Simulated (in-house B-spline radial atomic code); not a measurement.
# Bk¹⁰⁺: excited configurations

Wanted: excitation energies of Bk¹⁰⁺ as differences of total energies (ΔSCF).

The numbers are computed with in-house B-spline radial atomic code version 1 (Dirac-Hartree-Fock, average of configuration, Fermi nucleus, basis-set limit), except any that are marked as measured or tabulated.

### 1 The atom as given

- element: berkelium (Z = 97)
- charge: +10
- electrons: 87
- configuration: [Xe] 4f14 5d10 5f5 6s2 6p2
- Hamiltonian: Dirac-Coulomb
- nucleus: Fermi, rms radius 5.815 fm

Outer shells as boxes (Hund's rule):

[Xe] 4f14 5d10 5f5 6s2 6p2
```
[Xe] core
4f [↑↓][↑↓][↑↓][↑↓][↑↓][↑↓][↑↓]
5d [↑↓][↑↓][↑↓][↑↓][↑↓]
5f [↑ ][↑ ][↑ ][↑ ][↑ ][  ][  ]
6s [↑↓]
6p [↑ ][↑ ][  ]
```

The boxes draw the filling by Hund's rule, which heavy ions in jj coupling don't follow; these runs average over all states of the configuration.

The run's settings:

```ini
Z = 97
electrons = 87.0
configuration = [Xe] 4f14 5d10 5f5 6s2 6p2
hamiltonian = dirac
method = hf
spin_polarised = False
nucleus = fermi
rms_radius = 5.815319278795736
mass_number = 247
atomic_mass = 247.070305889
speed_of_light = 137.035999084
```

This reference run was done before. Its total energy is -32158.010643 hartree, and its levels are (the highest eight at most):

| orbital | occupation | energy (eV) | <r> (bohr) |
| --- | --- | --- | --- |
| 5p3/2 | 4 | -419.48 | 0.6976 |
| 5d3/2 | 4 | -300.76 | 0.7595 |
| 5d5/2 | 6 | -288.25 | 0.7845 |
| 6s1/2 | 2 | -201.55 | 1.223 |
| 6p1/2 | 0.666667 | -176.23 | 1.305 |
| 5f5/2 | 2.14286 | -160.26 | 0.9729 |
| 5f7/2 | 2.85714 | -158.43 | 0.9873 |
| 6p3/2 | 1.33333 | -157.11 | 1.445 |

### 2 Configuration [Xe] 4f14 5d10 5f4 6s2 6p2 6f1

The settings differ from step 1 so:

```diff
@@ -2,3 +2,3 @@
 electrons = 87.0
-configuration = [Xe] 4f14 5d10 5f5 6s2 6p2
+configuration = [Xe] 4f14 5d10 5f4 6s2 6p2 6f1
 hamiltonian = dirac
```

The program writes no log. Results of the run, from its result record (rounded, main fields):

```text
{
  "status": "converged",
  "scf [iteration, energy, orbital gradient]": [
    [1, -32124.2962461, 2.18],
    [2, -32150.0309297, 0.602],
    [3, -32154.8111352, 0.179],
    [4, -32155.1897229, 0.0639],
    [5, -32155.23186, 0.0202],
    [6, -32155.2361516, 0.00521],
    [7, -32155.2364835, 0.000247],
    [8, -32155.236484, 3.33e-05],
    [9, -32155.236484, 1.09e-06],
    [10, -32155.236484, 1.59e-07]
  ],
  "energy [hartree]": {"total": -32155.236484, "kinetic": 40524.0034544, "nuclear": -83531.914173, "coulomb": 11357.5852818, "exact_exchange": -504.911047151},
  "breit [hartree]": {"gaunt": 51.06113, "retardation": -5.349125, "frequency_dependence": -1.300849},
  "qed [hartree]": {"self_energy": 42.82806, "uehling": -11.62421, "wichmann_kroll": 0.6553022},
  "recoil [hartree]": 0.03950969,
  "total_with_corrections [hartree]": -32078.9266695,
  "orbitals [hartree, bohr; first row names the columns]": [
    ["name", "occ", "eps", "<r>"],
    ["1s1/2", 2.0, -4877.6255, 0.012602],
    ["2s1/2", 2.0, -942.21005, 0.052007],
    ["2p1/2", 2.0, -909.54324, 0.041831],
    ["2p3/2", 4.0, -725.74744, 0.052729],
    ["3s1/2", 2.0, -249.87022, 0.13564],
    ["3p1/2", 2.0, -234.97201, 0.12713],
    ["3p3/2", 4.0, -191.63175, 0.14658],
    ["3d3/2", 4.0, -168.48435, 0.12618],
    ["3d5/2", 6.0, -160.03106, 0.13184],
    ["4s1/2", 2.0, -71.991816, 0.29333],
    ["4p1/2", 2.0, -65.11355, 0.29095],
    ["4p3/2", 4.0, -53.365824, 0.32737],
    ["4d3/2", 4.0, -42.496266, 0.32217],
    ["4d5/2", 6.0, -40.364344, 0.33294],
    ["5s1/2", 2.0, -21.664095, 0.60268],
    ["5p1/2", 2.0, -18.774944, 0.623],
    ["5p3/2", 4.0, -15.794907, 0.69569],
    ["4f5/2", 6.0, -26.024323, 0.31799],
    ["4f7/2", 8.0, -25.452234, 0.32318],
    ["5d3/2", 4.0, -11.407988, 0.75552],
    ["5d5/2", 6.0, -10.943641, 0.77994],
    ["5f5/2", 1.7143, -6.220671, 0.95125],
    ["5f7/2", 2.2857, -6.1503878, 0.96469],
    ["6s1/2", 2.0, -7.6629423, 1.2089],
    ["6p1/2", 0.66667, -6.7127254, 1.2862],
    ["6p3/2", 1.3333, -5.979586, 1.422],
    ["6f5/2", 0.42857, -3.0329747, 2.2555],
    ["6f7/2", 0.57143, -3.0160627, 2.2724]
  ],
  "sum_r [bohr^k]": {"-1": 861.3787, "1": 37.29718, "2": 32.09562},
  "energy_minus_base [hartree]": 2.7741589,
  "energy_minus_base_with_corrections [hartree]": 2.77849881
}
```

It took 1.3 s on 1 thread, shared host.

energy_minus_base is the energy less that of the reference run.

Radial density 4πr²n(r) and radial functions P(r) = rR(r):

```
r (bohr)      4πr²n    5f7/2    6p3/2    6f7/2
 0.00156      51.83   0.0000   0.0042   0.0000
 0.00244      82.48   0.0000   0.0093   0.0000
 0.00383      119.4   0.0000   0.0201   0.0000
 0.00600      149.0   0.0000   0.0416   0.0000
 0.00940      153.2   0.0001   0.0809   0.0001
  0.0147      136.7   0.0008   0.1407   0.0003
  0.0231      149.2   0.0038   0.2029   0.0017
  0.0362      189.0   0.0166   0.1952   0.0074
  0.0567      164.3   0.0634   0.0170   0.0281
  0.0889      172.5   0.1954  -0.2559   0.0864
   0.139      161.6   0.4379  -0.1708   0.1925
   0.218      124.7   0.6037   0.3412   0.2594
   0.342      109.1   0.2454   0.1394   0.0851
   0.537      47.23  -0.6425  -0.5951  -0.3042
   0.841      30.93  -1.1369   0.1090  -0.3770
    1.32      8.736  -0.7375   1.0359   0.2240
    2.07      1.400  -0.1757   0.5168   0.8004
    3.24     0.1959  -0.0078   0.0462   0.4419
    5.07   0.001667   0.0002   0.0004   0.0415
    7.95  7.830e-08   0.0000   0.0000   0.0003
```

Clear maxima of the radial density (full grid of the record): 0.0075, 0.036, 0.11, 0.27 bohr.

### 3 Run with [Xe] 4f13 5d10 5f5 6s2 6p2 8g1

The settings differ from step 2 so:

```diff
@@ -2,3 +2,3 @@
 electrons = 87.0
-configuration = [Xe] 4f14 5d10 5f4 6s2 6p2 6f1
+configuration = [Xe] 4f13 5d10 5f5 6s2 6p2 8g1
 hamiltonian = dirac
```

Main fields:

```text
{
  "status": "converged",
  "scf [iteration, energy, orbital gradient]": [
    [1, -32095.9591218, 2.18],
    [2, -32126.8648372, 0.721],
    [3, -32133.6747436, 0.207],
    [4, -32134.1994827, 0.0761],
    [5, -32134.2490355, 0.0253],
    [6, -32134.2562394, 0.00635],
    [7, -32134.2568016, 0.000375],
    [8, -32134.2568023, 4.76e-05],
    [9, -32134.2568024, 1.24e-06],
    [10, -32134.2568024, 2.07e-07]
  ],
  "energy [hartree]": {"total": -32134.2568024, "kinetic": 40506.2858367, "nuclear": -83403.4426131, "coulomb": 11264.2749961, "exact_exchange": -501.375022124},
  "breit [hartree]": {"gaunt": 51.0636, "retardation": -5.350884, "frequency_dependence": -1.301777},
  "qed [hartree]": {"self_energy": 42.83595, "uehling": -11.62574, "wichmann_kroll": 0.6553884},
  "recoil [hartree]": 0.0395197,
  "total_with_corrections [hartree]": -32057.94074,
  "orbitals [hartree, bohr; first row names the columns]": [
    ["name", "occ", "eps", "<r>"],
    ["1s1/2", 2.0, -4878.9778, 0.012602],
    ["2s1/2", 2.0, -943.63294, 0.052009],
    ["2p1/2", 2.0, -910.94937, 0.041832],
    ["2p3/2", 4.0, -727.17253, 0.052732],
    ["3s1/2", 2.0, -251.35554, 0.13563],
    ["3p1/2", 2.0, -236.4525, 0.12711],
    ["3p3/2", 4.0, -193.10409, 0.14654],
    ["3d3/2", 4.0, -169.95334, 0.12615],
    ["3d5/2", 6.0, -161.50074, 0.1318],
    ["4s1/2", 2.0, -73.212569, 0.29262],
    ["4p1/2", 2.0, -66.328604, 0.29015],
    ["4p3/2", 4.0, -54.494951, 0.3262],
    ["4d3/2", 4.0, -43.614098, 0.32065],
    ["4d5/2", 6.0, -41.459736, 0.33127],
    ["5s1/2", 2.0, -22.332303, 0.59794],
    ["5p1/2", 2.0, -19.423897, 0.6174],
    ["5p3/2", 4.0, -16.370633, 0.68895],
    ["4f5/2", 5.5714, -27.229872, 0.31503],
    ["4f7/2", 7.4286, -26.648816, 0.32007],
    ["5d3/2", 4.0, -11.948792, 0.74578],
    ["5d5/2", 6.0, -11.467985, 0.76974],
    ["5f5/2", 2.1429, -6.6436817, 0.93244],
    ["5f7/2", 2.8571, -6.5676027, 0.94584],
    ["6s1/2", 2.0, -8.0095691, 1.1966],
    ["6p1/2", 0.66667, -7.0471959, 1.271],
    ["6p3/2", 1.3333, -6.2934521, 1.4043],
    ["8g7/2", 0.44444, -1.0398656, 6.9054],
    ["8g9/2", 0.55556, -1.0398341, 6.9077]
  ],
  "sum_r [bohr^k]": {"-1": 860.0543, "1": 42.21236, "2": 81.4541},
  "energy_minus_base [hartree]": 23.7538405,
  "energy_minus_base_with_corrections [hartree]": 23.7644283
}
```

It took 1.6 s on 1 thread, shared host.

### 4 Configuration [Xe] 4f14 5d10 5f4 6s2 6p3

The settings differ from step 3 so:

```diff
@@ -2,3 +2,3 @@
 electrons = 87.0
-configuration = [Xe] 4f13 5d10 5f5 6s2 6p2 8g1
+configuration = [Xe] 4f14 5d10 5f4 6s2 6p3
 hamiltonian = dirac
```

Main fields:

```text
{
  "status": "converged",
  "scf [iteration, energy, orbital gradient]": [
    [1, -32127.9946011, 2.18],
    [2, -32153.0639632, 0.612],
    [3, -32157.8570001, 0.177],
    [4, -32158.2372507, 0.0644],
    [5, -32158.2776962, 0.0208],
    [6, -32158.2824321, 0.00536],
    [7, -32158.2828403, 0.000359],
    [8, -32158.2828411, 4.44e-05],
    [9, -32158.2828412, 1.13e-06],
    [10, -32158.2828412, 1.58e-07]
  ],
  "energy [hartree]": {"total": -32158.2828412, "kinetic": 40527.9739037, "nuclear": -83557.3107396, "coulomb": 11376.5112693, "exact_exchange": -505.457274472},
  "breit [hartree]": {"gaunt": 51.0707, "retardation": -5.350525, "frequency_dependence": -1.301335},
  "qed [hartree]": {"self_energy": 42.82904, "uehling": -11.62423, "wichmann_kroll": 0.6553071},
  "recoil [hartree]": 0.03950716,
  "total_with_corrections [hartree]": -32081.9643872,
  "orbitals [hartree, bohr; first row names the columns]": [
    ["name", "occ", "eps", "<r>"],
    ["1s1/2", 2.0, -4877.369, 0.012602],
    ["2s1/2", 2.0, -941.97342, 0.052008],
    ["2p1/2", 2.0, -909.30379, 0.041831],
    ["2p3/2", 4.0, -725.51189, 0.052729],
    ["3s1/2", 2.0, -249.64855, 0.13564],
    ["3p1/2", 2.0, -234.75042, 0.12713],
    ["3p3/2", 4.0, -191.41103, 0.14658],
    ["3d3/2", 4.0, -168.26079, 0.12618],
    ["3d5/2", 6.0, -159.80798, 0.13184],
    ["4s1/2", 2.0, -71.774618, 0.29333],
    ["4p1/2", 2.0, -64.897269, 0.29095],
    ["4p3/2", 4.0, -53.149772, 0.32737],
    ["4d3/2", 4.0, -42.277934, 0.32219],
    ["4d5/2", 6.0, -40.146099, 0.33296],
    ["5s1/2", 2.0, -21.457098, 0.60266],
    ["5p1/2", 2.0, -18.568799, 0.62299],
    ["5p3/2", 4.0, -15.589672, 0.69601],
    ["4f5/2", 6.0, -25.805226, 0.31803],
    ["4f7/2", 8.0, -25.233089, 0.32322],
    ["5d3/2", 4.0, -11.201605, 0.75701],
    ["5d5/2", 6.0, -10.737295, 0.78152],
    ["5f5/2", 1.7143, -6.0251703, 0.96228],
    ["5f7/2", 2.2857, -5.9547479, 0.97627],
    ["6s1/2", 2.0, -7.5480805, 1.2173],
    ["6p1/2", 1.0, -6.565947, 1.2955],
    ["6p3/2", 2.0, -5.8429812, 1.4341]
  ],
  "sum_r [bohr^k]": {"-1": 861.6405, "1": 36.52193, "2": 28.81119},
  "energy_minus_base [hartree]": -0.27219828,
  "energy_minus_base_with_corrections [hartree]": -0.259218856
}
```

Wall time 1.2 s (1 thread, shared host).

(Continued in part 2 of 2.)
